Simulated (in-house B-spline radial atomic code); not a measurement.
# Am⁸⁺: excited configurations

Wanted: excitation energies of Am⁸⁺ as differences of total energies (ΔSCF).

Method: Dirac-Hartree-Fock, average of configuration, Fermi nucleus, basis-set limit. Code: in-house B-spline radial atomic code version 1.

## 1. Starting point

* element: americium (Z = 95)
* charge: +8
* electrons: 87
* configuration: [Xe] 4f14 5d10 5f3 6s2 6p4
* Hamiltonian: Dirac-Coulomb
* nucleus: Fermi, rms radius 5.905 fm

The outer shells:

[Xe] 4f14 5d10 5f3 6s2 6p4
```
[Xe] core
4f [↑↓][↑↓][↑↓][↑↓][↑↓][↑↓][↑↓]
5d [↑↓][↑↓][↑↓][↑↓][↑↓]
5f [↑ ][↑ ][↑ ][  ][  ][  ][  ]
6s [↑↓]
6p [↑↓][↑ ][↑ ]
```

The boxes draw the filling by Hund's rule, which heavy ions in jj coupling don't follow; these runs average over all states of the configuration.

The run's settings:

```ini
Z = 95
electrons = 87.0
configuration = [Xe] 4f14 5d10 5f3 6s2 6p4
hamiltonian = dirac
method = hf
spin_polarised = False
nucleus = fermi
rms_radius = 5.9048
mass_number = 243
atomic_mass = 243.061379889
speed_of_light = 137.035999084
```

This reference run was done before. Its total energy is -30467.132365 hartree, and its levels are (the highest eight at most):

| orbital | occupation | energy (eV) | <r> (bohr) |
| --- | --- | --- | --- |
| 5p3/2 | 4 | -360.88 | 0.7248 |
| 5d3/2 | 4 | -248.18 | 0.7956 |
| 5d5/2 | 6 | -237.32 | 0.8209 |
| 6s1/2 | 2 | -163.59 | 1.298 |
| 6p1/2 | 1.33333 | -138.42 | 1.390 |
| 6p3/2 | 2.66667 | -122.49 | 1.538 |
| 5f5/2 | 1.28571 | -119.52 | 1.050 |
| 5f7/2 | 1.71429 | -118.05 | 1.066 |

## 2. Configuration [Xe] 4f14 5d10 5f3 6s2 6p3 9d1

The run's settings:

```ini
Z = 95
electrons = 87.0
configuration = [Xe] 4f14 5d10 5f3 6s2 6p3 9d1
hamiltonian = dirac
method = hf
spin_polarised = False
nucleus = fermi
rms_radius = 5.9048
mass_number = 243
atomic_mass = 243.061379889
speed_of_light = 137.035999084
```

## 3. Configuration [Xe] 4f13 5d10 5f3 6s2 6p4 8d1

Changes to the settings of step 2:

```diff
@@ -2,3 +2,3 @@
 electrons = 87.0
-configuration = [Xe] 4f14 5d10 5f3 6s2 6p3 9d1
+configuration = [Xe] 4f13 5d10 5f3 6s2 6p4 8d1
 hamiltonian = dirac
```

## 4. [Xe] 4f13 5d10 5f3 6s2 6p4 9s1

Changes to the settings of step 3:

```diff
@@ -2,3 +2,3 @@
 electrons = 87.0
-configuration = [Xe] 4f13 5d10 5f3 6s2 6p4 8d1
+configuration = [Xe] 4f13 5d10 5f3 6s2 6p4 9s1
 hamiltonian = dirac
```

## 5. Run with [Xe] 4f13 5d10 5f3 6s2 6p4 8p1

Changes to the settings of step 4:

```diff
@@ -2,3 +2,3 @@
 electrons = 87.0
-configuration = [Xe] 4f13 5d10 5f3 6s2 6p4 9s1
+configuration = [Xe] 4f13 5d10 5f3 6s2 6p4 8p1
 hamiltonian = dirac
```

## 6. [Xe] 4f14 5d10 5f2 6s2 6p4 10f1

Changes to the settings of step 5:

```diff
@@ -2,3 +2,3 @@
 electrons = 87.0
-configuration = [Xe] 4f13 5d10 5f3 6s2 6p4 8p1
+configuration = [Xe] 4f14 5d10 5f2 6s2 6p4 10f1
 hamiltonian = dirac
```

## 7. Run with [Xe] 4f14 5d9 5f3 6s2 6p4 9g1

Changes to the settings of step 6:

```diff
@@ -2,3 +2,3 @@
 electrons = 87.0
-configuration = [Xe] 4f14 5d10 5f2 6s2 6p4 10f1
+configuration = [Xe] 4f14 5d9 5f3 6s2 6p4 9g1
 hamiltonian = dirac
```

**Question.** How far above the reference does each configuration lie (order and size, in eV)?

The runs gave:

| net move | configuration | energy above the reference (eV) | with Breit, QED, recoil (eV) | largest <r> (bohr) |
| --- | --- | --- | --- | --- |
| 5f → 10f | [Xe] 4f14 5d10 5f2 6s2 6p4 10f1 | 101.70 | 101.87 | 11.3 |
| 6p → 9d | [Xe] 4f14 5d10 5f3 6s2 6p3 9d1 | 102.54 | 102.38 | 7.18 |
| 5d → 9g | [Xe] 4f14 5d9 5f3 6s2 6p4 9g1 | 224.19 | 224.13 | 11.3 |
| 4f → 8p | [Xe] 4f13 5d10 5f3 6s2 6p4 8p1 | 540.77 | 541.17 | 4.37 |
| 4f → 8d | [Xe] 4f13 5d10 5f3 6s2 6p4 8d1 | 548.47 | 548.85 | 5.05 |
| 4f → 9s | [Xe] 4f13 5d10 5f3 6s2 6p4 9s1 | 550.40 | 550.79 | 5.63 |

Quantum defects of the promoted electron, δ = n − ζ/√(−2ε) with ζ = 9 and ε its orbital energy in hartree:

| promotion | δ |
| --- | --- |
| 5f → 10f | 1.561 |
| 6p → 9d | 2.333 |
| 5d → 9g | 0.327 |
| 4f → 8p | 2.913 |
| 4f → 8d | 2.379 |
| 4f → 9s | 3.217 |

The lowest of them is 5f → 10f at 101.70 eV and the highest 4f → 9s at 550.40 eV. 4 of them lie more than 2 % above the ionisation threshold that Koopmans' theorem gives (118.05 eV), where such states can decay by emitting an electron. Of those tabulated, the defect is largest for 9s (3.22) and least for 9g (0.33): low angular momentum penetrates the core, high angular momentum stays outside it. Two partly filled shells share a symmetry and can mix in the average, which may lower the energy, for: 5f → 10f; 4f → 8p; 4f → 8d; 4f → 9s. These are averages over configurations, without correlation, not spectroscopic levels.

Time and hardware: 7 timed runs behind this took 1.3 to 2 s of wall time each (median 1.4 s), on one thread (processor not recorded).
